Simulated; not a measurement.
# Be3Ga3C2: one candidate of a structure search

The task: take a trial cell of Be3Ga3C2 to zero force and stress.

Computed with an electronic-structure code (DFT PBE, scalar-relativistic, plane waves, PAW, unless a step's input says otherwise).

**1. The structure to begin with**

The structure is trigonal, space group R-3m (No. 166). Conventional cell: a = 4.637 Å, b = 4.637 Å, c = 16.380 Å, α = 90.00°, β = 90.00°, γ = 120.00°. Be (site symmetry 3m) has 4 C at 2.69 to 2.71 Å and 6 Ga at 2.76 Å and 4 Be at 2.94 to 3.01 Å as nearest neighbours. Be (site symmetry -3m) is surrounded by 6 Be at 2.94 Å and 6 Ga at 3.04 Å and 6 C at 3.06 Å. Ga (site symmetry 2/m) has 2 C at 1.83 Å as nearest neighbours. Around C (site symmetry 3m) lie 3 Ga at 1.83 Å.

As a file:

```xyz
8
Lattice="2.3186 1.3386 5.4599 -2.3186 1.3386 5.4599 0.0000 -2.6772 5.4599" Properties=species:S:1:pos:R:3 pbc="T T T"
Be    0.0000    0.0000   14.8751
Be    0.0000    0.0000    8.1898
Be    0.0000    0.0000    1.5046
Ga    1.1593   -0.6693    5.4599
Ga    0.0000    1.3386    5.4599
Ga   -1.1593   -0.6693    5.4599
C     0.0000    0.0000    4.2099
C     0.0000    0.0000   12.1697
```

A structure generator made this guess: species swapped into a database cell of K3Cu3P2 (R-3m, No. 166), with Be on the K sites, Ga on the Cu sites and C on the P sites. Its size is a rough estimate.

**2. Probe: one point on a coarse mesh**

The input, input.yaml:

```yaml
crystal:
  lattice:
    - [2.31856153, 1.33862212, 5.45989044]
    - [-2.31856153, 1.33862212, 5.45989044]
    - [0.0, -2.67724425, 5.45989044]
  atoms:
    - { symbol: Be, position: [0.90814346, 0.90814346, 0.90814346] }
    - { symbol: Be, position: [0.5, 0.5, 0.5] }
    - { symbol: Be, position: [0.09185654, 0.09185654, 0.09185654] }
    - { symbol: Ga, position: [0.5, 0.0, 0.5] }
    - { symbol: Ga, position: [0.5, 0.5, 0.0] }
    - { symbol: Ga, position: [0.0, 0.5, 0.5] }
    - { symbol: C, position: [0.25702122, 0.25702122, 0.25702122] }
    - { symbol: C, position: [0.74297878, 0.74297878, 0.74297878] }
basis:
  ecutwfc: 420
kpoints:
  mp_grid: { grid: [6, 6, 6] }
hamiltonian:
  xc: pbe
scf:
  occupations: { method: gaussian, width: 0.1 }
  lower_state_search: "off"
output:
  forces: true
  stress: true
  eigenvalues: true
```

The run is started by

```console
$ dft run input.yaml --threads 1 --pin off --max-ram 2560MiB --backend cpu --events-out ev --progress --plain --runs-dir out
```

Standard output (excerpt; [...] marks lines left out):

```text
[...]
SCF converged after 7 iterations
Free energy (F): -12112.575881 eV
[...]
E sigma→0 (E₀):  -12112.564121 eV
Entropy (-TS):   -0.023521 eV (-2.940 meV/atom)
Fermi energy:    8.829222 eV
[...]
--- Forces (eV/Å), atoms counted from 1 ---
  atom   1  Be     0.00000000     0.00000000    -0.61123952
  atom   2  Be    -0.00000000    -0.00000000     0.00000000
  atom   3  Be     0.00000000    -0.00000000     0.61123952
  atom   4  Ga    -0.00000000    -0.00000000     0.00000000
  atom   5  Ga     0.00000000     0.00000000    -0.00000000
  atom   6  Ga     0.00000000     0.00000000    -0.00000000
  atom   7  C      0.00000000     0.00000000    -6.70345709
  atom   8  C      0.00000000    -0.00000000     6.70345709
[...]
--- Stress (GPa, compression-positive) ---
       39.915711       0.000000      -0.000000
        0.000000      39.915711       0.000000
        0.000000       0.000000       6.631420
  P = ⅓ Tr σ = 28.8209 GPa (288.209 kbar)
--- Band table (eV; the first three rows and the last of 32) ---
[...]
```

It took 7.7 s on 1 thread of Arm Neoverse V1, shared host; peak memory 0.43 GiB.

From the probe: pressure 28.8 GPa, largest force 6.70 eV/Å, gap on this mesh none (metal). A cheap, loose relaxation comes first.

**3. Rough relaxation on the coarse mesh**

input.yaml, as its differences from that of step 2:

```diff
@@ -27 +27,6 @@
   eigenvalues: true
+relax:
+  adjacent_minimum: "off"
+  f_tol: 0.04
+  max_steps: 70
+  cell: { stress_tol: 0.4 }
```

The run is started by

```console
$ dft run input.yaml --threads 1 --pin off --max-ram 2560MiB --backend cpu --events-out ev --progress --plain --runs-dir out
```

Standard output:

```text
Warning: RAYON_NUM_THREADS=1 ignored (pool sized by the plan → 1); use --threads N
Engine: dft, aarch64-unknown-linux-gnu
Pseudopotentials: kind: paw
Pseudopotential: Be, paw, valence charge 2, recommended cutoff 420 eV (normal), Be.paw
Pseudopotential: Ga, paw, valence charge 13, recommended cutoff 420 eV (normal), Ga.paw
Pseudopotential: C, paw, valence charge 4, recommended cutoff 420 eV (normal), C.paw
Functional definition: PBE
  parameter kappa = 0.804
  parameter beta = 0.06672455060314922
  exchange = pbe_x(kappa = kappa, mu = beta*pi^2/3)
  correlation = pbe_c(beta = beta)
Crystal: 8 atoms, lattice volume = 101.674 Å³
Basis set: ecut = 420 eV, 2005 PW (Γ), exchange–correlation on 90×90×90 points (8 copies of the dense FFT grid, shifted against one another)
Bands: 35, of which v1, the nominal top of the filled ones, is band 27 counted from 1 (26 counted from 0)
Symmetry: 12 space group operations
Space group: R-3m (ITA 166), of the structure as read, at distance tolerance 4.7e-5 Å
k-points: 32 of 216
Non-local potential: Be, projectors of the file, l = 0: 2, l = 1: 2, l = 2: 1
Non-local potential: Ga, projectors of the file, l = 0: 2, l = 1: 2, l = 2: 3, l = 3: 1
Non-local potential: C, projectors of the file, l = 0: 2, l = 1: 2, l = 2: 1
PAW form: soft (Blöchl's): semilocal exchange-correlation on the pseudo side does not see the compensation charge
PAW one-centre angular grid: Be, 110 points (default); XC on 64 Gauss nodes
PAW one-centre angular grid: Ga, 590 points (default); XC on 64 Gauss nodes
PAW one-centre angular grid: C, 110 points (default); XC on 64 Gauss nodes
Initial density: superposition of atomic densities (neutral atoms: chi_scale 0, normalization atom), corrected by the library's trained network
Initial wavefunctions: pseudopotential atomic-orbital guess
Functional: x = pbe(κ = 0.804, μ = 0.2195149727645171), c = pbe(β = 0.06672455060314922)
SCF iter   1: F=—  HF=-12112.593028 eV  |F-HF|=—  |Δ(HF+E_count)|=         —  Δρ=5.27e-3  dr2=7.79e-2  ethr=1.77e-3  ⟨swp⟩=6.8  Hψ=5147  notcnv=0
preconditioner: auto → Kerker (q_TF=auto, 2.448 Å⁻¹)  [metal: Δε(μ)=0.018 eV  Ē_g=14.236 eV  σ=0.100 eV  W_gap=0.10  n_scr=22 (ndim 8)  ℏωp=26.8 eV  f_vac=0.000  D(μ)=4.69/eV (n_scr^D=34)]
SCF iter   2: F=—  HF=-12112.582726 eV  |F-HF|=—  |Δ(HF+E_count)|=   1.03e-2  Δρ=3.09e-3  dr2=2.86e-2  ethr=1.47e-4  ⟨swp⟩=1.0  Hψ=1377  notcnv=0
SCF iter   3: F=—  HF=-12112.577318 eV  |F-HF|=—  |Δ(HF+E_count)|=   5.41e-3  Δρ=1.44e-3  dr2=3.06e-3  ethr=5.40e-5  ⟨swp⟩=3.0  Hψ=1927  notcnv=0
SCF iter   4: F=—  HF=-12112.575947 eV  |F-HF|=—  |Δ(HF+E_count)|=   1.37e-3  Δρ=4.66e-4  dr2=3.27e-4  ethr=5.78e-6  ⟨swp⟩=2.0  Hψ=1879  notcnv=0
SCF iter   5: F=—  HF=-12112.575866 eV  |F-HF|=—  |Δ(HF+E_count)|=   8.06e-5  Δρ=1.60e-4  dr2=2.97e-5  ethr=6.17e-7  ⟨swp⟩=2.0  Hψ=1834  notcnv=0
SCF iter   6: F=—  HF=-12112.575881 eV  |F-HF|=—  |Δ(HF+E_count)|=   1.51e-5  Δρ=4.72e-5  dr2=3.02e-6  ethr=5.59e-8  ⟨swp⟩=2.8  Hψ=1723  notcnv=0
SCF iter   7: F=-12112.575881 eV  HF=-12112.575881 eV  |F-HF|=2.03e-8  |Δ(HF+E_count)|=   3.03e-7  Δρ=7.96e-6  dr2=4.18e-8  ethr=1.89e-10  ⟨swp⟩=7.4  Hψ=5421  notcnv=0
SCF 1 converged in 7 iterations: F = -12112.575881 eV  dr2 = 4.18e-8
relax step   1: F+E_penalty+E_count = -12112.57588132 eV  Δ(F+E_penalty+E_count) = +0.000e0 eV  max|allowed force component| = 6.703e0 eV/Å  Δτ_max = 0.0000 Å  P = +28.821 GPa  Ω = 101.674 Å³  (7 SCF iters, dr2 threshold 1.00e-7 eV, accepted)
Crystal: 8 atoms, lattice volume = 104.778 Å³
Basis set: ecut = 420 eV, 1991 PW (Γ), exchange–correlation on 90×90×90 points (8 copies of the dense FFT grid, shifted against one another)
Initial density: handed on by an earlier stage of this run
Initial wavefunctions: those handed on with the density
iter 1 solved again at ethr=3.64e-4 eV; its pass at ethr=3.10e-3 eV (dr2=1.93e-1 eV) is discarded
SCF iter   1: F=—  HF=-12115.658247 eV  |F-HF|=—  |Δ(HF+E_count)|=         —  Δρ=1.15e-2  dr2=1.92e-1  ethr=3.64e-4  ⟨swp⟩=1.3  Hψ=7051  notcnv=0
preconditioner: auto → Kerker (q_TF=auto, 2.435 Å⁻¹)  [metal: Δε(μ)=0.014 eV  Ē_g=14.016 eV  σ=0.100 eV  W_gap=0.08  n_scr=22 (ndim 8)  ℏωp=26.4 eV  f_vac=0.000  D(μ)=2.88/eV (n_scr^D=20)]
SCF iter   2: F=—  HF=-12115.626128 eV  |F-HF|=—  |Δ(HF+E_count)|=   3.21e-2  Δρ=6.45e-3  dr2=5.76e-2  ethr=3.62e-4  ⟨swp⟩=1.9  Hψ=1464  notcnv=0
SCF iter   3: F=—  HF=-12115.617235 eV  |F-HF|=—  |Δ(HF+E_count)|=   8.89e-3  Δρ=2.40e-3  dr2=4.32e-3  ethr=1.09e-4  ⟨swp⟩=2.2  Hψ=2226  notcnv=0
SCF iter   4: F=—  HF=-12115.612668 eV  |F-HF|=—  |Δ(HF+E_count)|=   4.57e-3  Δρ=9.62e-4  dr2=9.09e-4  ethr=8.15e-6  ⟨swp⟩=2.2  Hψ=2064  notcnv=0
SCF iter   5: F=—  HF=-12115.612643 eV  |F-HF|=—  |Δ(HF+E_count)|=   2.52e-5  Δρ=3.48e-4  dr2=1.04e-4  ethr=1.72e-6  ⟨swp⟩=2.0  Hψ=1969  notcnv=0
SCF iter   6: F=—  HF=-12115.612592 eV  |F-HF|=—  |Δ(HF+E_count)|=   5.05e-5  Δρ=8.11e-5  dr2=1.08e-5  ethr=1.96e-7  ⟨swp⟩=2.8  Hψ=2326  notcnv=0
SCF iter   7: F=-12115.612589 eV  HF=-12115.612589 eV  |F-HF|=2.89e-7  |Δ(HF+E_count)|=   3.09e-6  Δρ=1.51e-5  dr2=5.48e-7  ethr=1.51e-9  ⟨swp⟩=5.5  Hψ=6729  notcnv=0
SCF 2 converged in 7 iterations: F = -12115.612589 eV  dr2 = 5.48e-7
relax step   2: F+E_penalty+E_count = -12115.61258907 eV  Δ(F+E_penalty+E_count) = -3.037e0 eV  max|allowed force component| = 4.523e0 eV/Å  Δτ_max = 0.1083 Å  P = +13.096 GPa  Ω = 104.778 Å³  energy of the carried Pulay correction = -3.000e-3 eV  (7 SCF iters, dr2 threshold 8.00e-7 eV, accepted)
Crystal: 8 atoms, lattice volume = 104.818 Å³
Basis set: ecut = 420 eV, 2069 PW (Γ), exchange–correlation on 90×90×90 points (8 copies of the dense FFT grid, shifted against one another)
iter 1 solved again at ethr=2.32e-4 eV; its pass at ethr=3.10e-3 eV (dr2=1.23e-1 eV) is discarded
SCF iter   1: F=—  HF=-12117.982736 eV  |F-HF|=—  |Δ(HF+E_count)|=         —  Δρ=9.40e-3  dr2=1.22e-1  ethr=2.32e-4  ⟨swp⟩=2.0  Hψ=8093  notcnv=0
preconditioner: auto → Kerker (q_TF=auto, 2.435 Å⁻¹)  [metal: Δε(μ)=0.037 eV  Ē_g=13.921 eV  σ=0.100 eV  W_gap=0.20  n_scr=20 (ndim 8)  ℏωp=26.4 eV  f_vac=0.000  D(μ)=2.92/eV (n_scr^D=14)]
SCF iter   2: F=—  HF=-12117.963370 eV  |F-HF|=—  |Δ(HF+E_count)|=   1.94e-2  Δρ=5.99e-3  dr2=5.39e-2  ethr=2.30e-4  ⟨swp⟩=1.2  Hψ=1228  notcnv=0
SCF iter   3: F=—  HF=-12117.952649 eV  |F-HF|=—  |Δ(HF+E_count)|=   1.07e-2  Δρ=1.39e-3  dr2=1.21e-3  ethr=1.02e-4  ⟨swp⟩=2.2  Hψ=1810  notcnv=0
SCF iter   4: F=—  HF=-12117.952254 eV  |F-HF|=—  |Δ(HF+E_count)|=   3.95e-4  Δρ=5.28e-4  dr2=2.97e-4  ethr=2.29e-6  ⟨swp⟩=2.8  Hψ=2160  notcnv=0
SCF iter   5: F=—  HF=-12117.952202 eV  |F-HF|=—  |Δ(HF+E_count)|=   5.20e-5  Δρ=1.74e-4  dr2=4.46e-5  ethr=5.60e-7  ⟨swp⟩=2.0  Hψ=1969  notcnv=0
SCF iter   6: F=—  HF=-12117.952195 eV  |F-HF|=—  |Δ(HF+E_count)|=   6.48e-6  Δρ=4.21e-5  dr2=2.60e-6  ethr=8.42e-8  ⟨swp⟩=2.0  Hψ=1302  notcnv=0
SCF iter   7: F=-12117.952196 eV  HF=-12117.952196 eV  |F-HF|=3.89e-9  |Δ(HF+E_count)|=   2.32e-7  Δρ=7.29e-6  dr2=5.14e-8  ethr=1.51e-9  ⟨swp⟩=8.6  Hψ=6351  notcnv=0
SCF 3 converged in 7 iterations: F = -12117.952196 eV  dr2 = 5.14e-8
relax step   3: F+E_penalty+E_count = -12117.95219566 eV  Δ(F+E_penalty+E_count) = -2.340e0 eV  max|allowed force component| = 3.496e0 eV/Å  Δτ_max = 0.1135 Å  P = +4.854 GPa  Ω = 104.818 Å³  energy of the carried Pulay correction = -3.038e-3 eV  (7 SCF iters, dr2 threshold 8.00e-7 eV, accepted)
[... from here on, the SCF cycles and remarks between the steps are left out ...]
relax step   4: F+E_penalty+E_count = -12119.81824471 eV  Δ(F+E_penalty+E_count) = -1.866e0 eV  max|allowed force component| = 2.410e0 eV/Å  Δτ_max = 0.1131 Å  P = +2.440 GPa  Ω = 102.826 Å³  energy of the carried Pulay correction = -1.124e-3 eV  (7 SCF iters, dr2 threshold 8.00e-7 eV, accepted)
relax step   5: F+E_penalty+E_count = -12120.89815918 eV  Δ(F+E_penalty+E_count) = -1.080e0 eV  max|allowed force component| = 1.182e0 eV/Å  Δτ_max = 0.1051 Å  P = +4.394 GPa  Ω = 100.356 Å³  energy of the carried Pulay correction = +1.302e-3 eV  (7 SCF iters, dr2 threshold 8.00e-7 eV, accepted)
relax step   6: F+E_penalty+E_count = -12121.58037068 eV  Δ(F+E_penalty+E_count) = -6.822e-1 eV  max|allowed force component| = 7.051e-1 eV/Å  Δτ_max = 0.1948 Å  P = +4.831 GPa  Ω = 98.848 Å³  energy of the carried Pulay correction = +2.813e-3 eV  (8 SCF iters, dr2 threshold 8.00e-7 eV, accepted)
relax step   7: F+E_penalty+E_count = -12121.61508001 eV  Δ(F+E_penalty+E_count) = -3.471e-2 eV  max|allowed force component| = 9.848e-1 eV/Å  Δτ_max = 0.1357 Å  P = +4.578 GPa  Ω = 99.095 Å³  energy of the carried Pulay correction = +2.564e-3 eV  (7 SCF iters, dr2 threshold 8.00e-7 eV, accepted)
relax step   8: F+E_penalty+E_count = -12121.71750883 eV  Δ(F+E_penalty+E_count) = -1.024e-1 eV  max|allowed force component| = 5.532e-2 eV/Å  Δτ_max = 0.0726 Å  P = -0.448 GPa  Ω = 103.469 Å³  energy of the carried Pulay correction = -1.745e-3 eV  (7 SCF iters, dr2 threshold 8.00e-7 eV, accepted)
relax step   9: F+E_penalty+E_count = -12121.71882650 eV  Δ(F+E_penalty+E_count) = -1.318e-3 eV  max|allowed force component| = 1.431e-2 eV/Å  Δτ_max = 0.0046 Å  P = +0.034 GPa  Ω = 103.038 Å³  energy of the carried Pulay correction = -1.329e-3 eV  (6 SCF iters, dr2 threshold 8.00e-7 eV, accepted)
relax step  10: F+E_penalty+E_count = -12121.82427527 eV  Δ(F+E_penalty+E_count) = -1.054e-1 eV  max|allowed force component| = 5.555e-3 eV/Å  Δτ_max = 0.0000 Å  P = +1.253 GPa  Ω = 103.038 Å³  stress off target by 1.87e0 GPa  SCF on the basis re-selected at this cell (its energy is not comparable with the rows above)  (6 SCF iters)
relax step  11: F+E_penalty+E_count = -12121.83677727 eV  Δ(F+E_penalty+E_count) = -1.250e-2 eV  max|allowed force component| = 7.199e-3 eV/Å  Δτ_max = 0.0147 Å  P = +0.265 GPa  Ω = 104.779 Å³  energy of the carried Pulay correction = -1.517e-3 eV  (6 SCF iters, dr2 threshold 8.00e-7 eV, accepted)
iter 1 solved again at ethr=8.85e-7 eV; its pass at ethr=3.10e-3 eV (dr2=4.69e-4 eV) is discarded
SCF iter   1: F=—  HF=-12121.837742 eV  |F-HF|=—  |Δ(HF+E_count)|=         —  Δρ=3.56e-4  dr2=3.35e-6  ethr=8.85e-7  ⟨swp⟩=2.2  Hψ=6913  notcnv=0
preconditioner: auto → Kerker (q_TF=auto, 2.435 Å⁻¹)  [metal: Δε(μ)=0.109 eV  Ē_g=13.965 eV  σ=0.100 eV  W_gap=0.49  n_scr=20 (ndim 8)  ℏωp=26.4 eV  f_vac=0.000  D(μ)=0.99/eV (n_scr^D=0)]
SCF iter   2: F=—  HF=-12121.838211 eV  |F-HF|=—  |Δ(HF+E_count)|=   4.69e-4  Δρ=1.81e-4  dr2=9.85e-7  ethr=6.32e-9  ⟨swp⟩=2.7  Hψ=1908  notcnv=0
SCF iter   3: F=—  HF=-12121.838363 eV  |F-HF|=—  |Δ(HF+E_count)|=   1.52e-4  Δρ=1.69e-5  dr2=3.27e-8  ethr=1.86e-9  ⟨swp⟩=2.4  Hψ=1910  notcnv=0
SCF iter   4: F=—  HF=-12121.838364 eV  |F-HF|=—  |Δ(HF+E_count)|=   1.08e-6  Δρ=3.17e-6  dr2=6.91e-9  ethr=6.17e-11  ⟨swp⟩=2.0  Hψ=1972  notcnv=0
iter 5 did not close the SCF: its close was put off for the readings that it lacked (scf_convergence_deferred on its scf_iter line)
SCF iter   5: F=-12121.838365 eV  HF=-12121.838365 eV  |F-HF|=1.53e-10  |Δ(HF+E_count)|=   2.00e-8  Δρ=7.69e-7  dr2=1.14e-9  ethr=1.30e-11  ⟨swp⟩=2.5  Hψ=1981  notcnv=0
SCF iter   6: F=-12121.838365 eV  HF=-12121.838365 eV  |F-HF|=7.28e-11  |Δ(HF+E_count)|=  3.27e-11  Δρ=2.43e-7  dr2=8.49e-11  ethr=2.15e-12  ⟨swp⟩=2.0  Hψ=3250  notcnv=0
SCF 12 converged in 6 iterations: F = -12121.838365 eV  dr2 = 8.49e-11
relax step  12: F+E_penalty+E_count = -12121.83836451 eV  Δ(F+E_penalty+E_count) = -1.587e-3 eV  max|allowed force component| = 6.924e-3 eV/Å  Δτ_max = 0.0000 Å  P = +0.261 GPa  Ω = 104.779 Å³  stress off target by 3.59e-1 GPa  SCF on the basis re-selected at this cell (its energy is not comparable with the rows above)  (6 SCF iters)
basis re-selected at this cell: Δ(F+E_penalty+E_count) = -1.587e-3 eV, ΔP = -0.004 GPa vs the last step (what re-selecting the basis moved, of the pressure what is left beyond the Pulay correction that the steps carried, after the strain that the cell walked since its last selection, with what the two solves' SCF thresholds leave and, on support functions, any second-order correction that the steps lacked; it is no measure of the basis error at this ecutwfc). This SCF's stress stands 3.59e-1 GPa from its target on what of the cell is left free (relax.cell.stress_tol is 4.00e-1 GPa) and its largest allowed force component is 6.92e-3 eV/Å (relax.f_tol is 4.00e-2 eV/Å): within both
SCF converged after 6 iterations
Free energy (F): -12121.838365 eV
Harris-Foulkes:  -12121.838365 eV  (|F-HF|=7.28e-11)
Internal energy: -12121.833409 eV  (E = F + TS)
E sigma→0 (E₀):  -12121.835887 eV
Entropy (-TS):   -0.004956 eV (-0.619 meV/atom)
Fermi energy:    7.885774 eV
--- Per-component energies (eV) ---
  E_band       = -145.035858
  E_kinetic    = 569.569540
  E_local      = -6826.157076  (includes V_loc(G=0)·N_el)
  E_nonlocal   = 1345.041429
  E_hartree    = 3182.048494
  E_xc         = -356.578035
  E_vxc        = -347.639914  (∫ρ·V_xc dr)
  E_paw        = -6342.551070  (= ΣΔE_a)
  E_vpaw       = -1249.947064  (= ΣTr[D̂ρ^β])
  E_aug_tail   = -0.000325  (compensation charges beyond the density's cutoff)
  E_ewald      = -3693.206364
  E_smearing   = -0.004956  (= −TS)
  E_closure    = -0.000000  (closes the sum)
  Σ components = -12121.838365   (vs F -12121.838365, Δ=0.00e0)
--- Forces (eV/Å), atoms counted from 1 ---
  atom   1  Be     0.00000000    -0.00000000     0.00221677
  atom   2  Be     0.00000000    -0.00000000    -0.00000000
  atom   3  Be     0.00000000     0.00000000    -0.00221677
  atom   4  Ga     0.00000000    -0.00000000     0.00000000
  atom   5  Ga     0.00000000     0.00000000    -0.00000000
  atom   6  Ga    -0.00000000     0.00000000     0.00000000
  atom   7  C     -0.00000000     0.00000000    -0.00692375
  atom   8  C      0.00000000    -0.00000000     0.00692375
  max |Σ_I F_I| component: 3.70e-17 eV/Å
--- Stress (GPa, compression-positive) ---
        0.359160      -0.000000      -0.000000
       -0.000000       0.359160       0.000000
        0.000000       0.000000       0.064753
  P = ⅓ Tr σ = 0.2610 GPa (2.610 kbar)
--- Band table (eV; the first three rows and the last of 32) ---
  k-point 0: bands = ["-7.7781", "-7.2450", "-7.2185", "-7.2185", "-7.0345", "-7.0229", "-7.0229", "-6.9361", "-6.9361", "-6.8619", "-6.8426", "-6.8426", "-6.7404", "-6.7404", "-6.6809", "-4.6627", "-2.7940", "2.0651", "2.9667", "2.9667", "3.4280", "4.8405", "4.9922", "4.9922", "5.3337", "5.3337", "5.3621", "6.7376", "8.6463", "8.6463", "11.1816", "11.1816", "13.4265", "14.4538", "15.3313"]
  k-point 1: bands = ["-7.7256", "-7.2259", "-7.2125", "-7.1878", "-7.0329", "-7.0235", "-7.0107", "-6.9546", "-6.9369", "-6.8715", "-6.8713", "-6.8462", "-6.7743", "-6.7472", "-6.7063", "-4.5480", "-2.8976", "1.9226", "2.3457", "2.8398", "3.2651", "4.1326", "4.8129", "5.4200", "5.6299", "5.6394", "6.3910", "7.6458", "9.0742", "9.0786", "10.5375", "11.2492", "13.2486", "14.3424", "14.8034"]
  k-point 2: bands = ["-7.5931", "-7.2084", "-7.1690", "-7.1059", "-7.0944", "-6.9979", "-6.9903", "-6.9769", "-6.9388", "-6.9250", "-6.9037", "-6.8575", "-6.8475", "-6.8026", "-6.7275", "-4.2179", "-3.2255", "1.5894", "1.7790", "2.6802", "2.6983", "3.8968", "4.2884", "5.9007", "6.3196", "6.7179", "7.6512", "9.2290", "9.3769", "9.5577", "10.4037", "11.6802", "12.5142", "13.4229", "14.2577"]
  k-point 31: bands = ["-7.7524", "-7.2372", "-7.2181", "-7.2181", "-7.0253", "-7.0161", "-7.0161", "-6.9379", "-6.9379", "-6.8644", "-6.8453", "-6.8453", "-6.7472", "-6.7472", "-6.6811", "-3.8356", "-3.4909", "1.3631", "1.5524", "2.7052", "2.7052", "3.3978", "3.3978", "5.8972", "6.2634", "8.0470", "8.0470", "8.7881", "10.2838", "10.2838", "11.6976", "11.6976", "12.7509", "14.0490", "14.0490"]
--- Relaxed structure (10 steps of the walk, 10 accepted, 2 SCFs on fresh bases) ---
  F+E_penalty+E_count = -12121.83836451 eV   max|allowed force component| = 6.924e-3 eV/Å   (the final SCF, on the basis selected at the relaxed cell)
  cell:  # Å, volume = 104.7791 Å³
    - [2.725007884563428, 1.5732840344531405, 4.073320041717148]
    - [-2.725007884563428, 1.5732840344531405, 4.073320041717148]
    - [-2.611909729734784e-33, -3.1465680726365024, 4.073320040276382]
  atoms:
    - { symbol: Be, position: [0.9128199858535395, 0.9128199858535395, 0.9128199858535394] }
    - { symbol: Be, position: [0.49999999999999994, 0.49999999999999994, 0.4999999999999999] }
    - { symbol: Be, position: [0.0871800141464605, 0.0871800141464605, 0.0871800141464605] }
    - { symbol: Ga, position: [0.4999999999999999, -1.1102230246251565e-16, 0.4999999999999999] }
    - { symbol: Ga, position: [0.5, 0.5, -5.551115123125783e-17] }
    - { symbol: Ga, position: [-1.1102230246251565e-16, 0.4999999999999999, 0.4999999999999999] }
    - { symbol: C, position: [0.22597467813531846, 0.22597467813531846, 0.2259746781353184] }
    - { symbol: C, position: [0.7740253218646814, 0.7740253218646814, 0.7740253218646815] }
```

Wall time 1.9 min (1 thread of Arm Neoverse V1, shared host); peak memory 0.46 GiB.

The steps of the relaxation:

| step | E - E(step 1) (eV/cell) | largest force component (eV/Å) | pressure (GPa) | volume (Å³) |
| --- | --- | --- | --- | --- |
| 1 | 0.0000 | 6.7035 | 28.82 | 101.67 |
| 2 | -3.0367 | 4.5230 | 13.10 | 104.78 |
| 3 | -5.3763 | 3.4956 | 4.85 | 104.82 |
| 4 | -7.2424 | 2.4104 | 2.44 | 102.83 |
| 5 | -8.3223 | 1.1825 | 4.39 | 100.36 |
| 6 | -9.0045 | 0.7051 | 4.83 | 98.85 |
| 7 | -9.0392 | 0.9848 | 4.58 | 99.09 |
| 8 | -9.1416 | 0.0553 | -0.45 | 103.47 |
| 9 | -9.1429 | 0.0143 | 0.03 | 103.04 |
| 10 | -9.2484 | 0.0056 | 1.25 | 103.04 |
| 11 | -9.2609 | 0.0072 | 0.27 | 104.78 |
| 12 | -9.2625 | 0.0069 | 0.26 | 104.78 |

Step 1 is the start. Steps 10, 12 each repeat the geometry before them on a plane-wave basis chosen anew, so the energy can jump there without any move.

Lengths and angles in the start's conventional setting:

|  | before | after | change |
| --- | --- | --- | --- |
| a (Å) | 4.637 | 5.450 | +17.5 % |
| b (Å) | 4.637 | 5.450 | +17.5 % |
| c (Å) | 16.380 | 12.220 | -25.4 % |
| volume (Å³/atom) | 12.71 | 13.10 | +3.1 % |
| shortest distance (Å) | 1.831 | 1.696 | -7.4 % |
| space group (0.01 Å) | R-3m | R-3m | same |

Forces and stress were held to the start's 12 operations: a distortion of lower symmetry was not tested.

(Continued in part 2 of 2.)
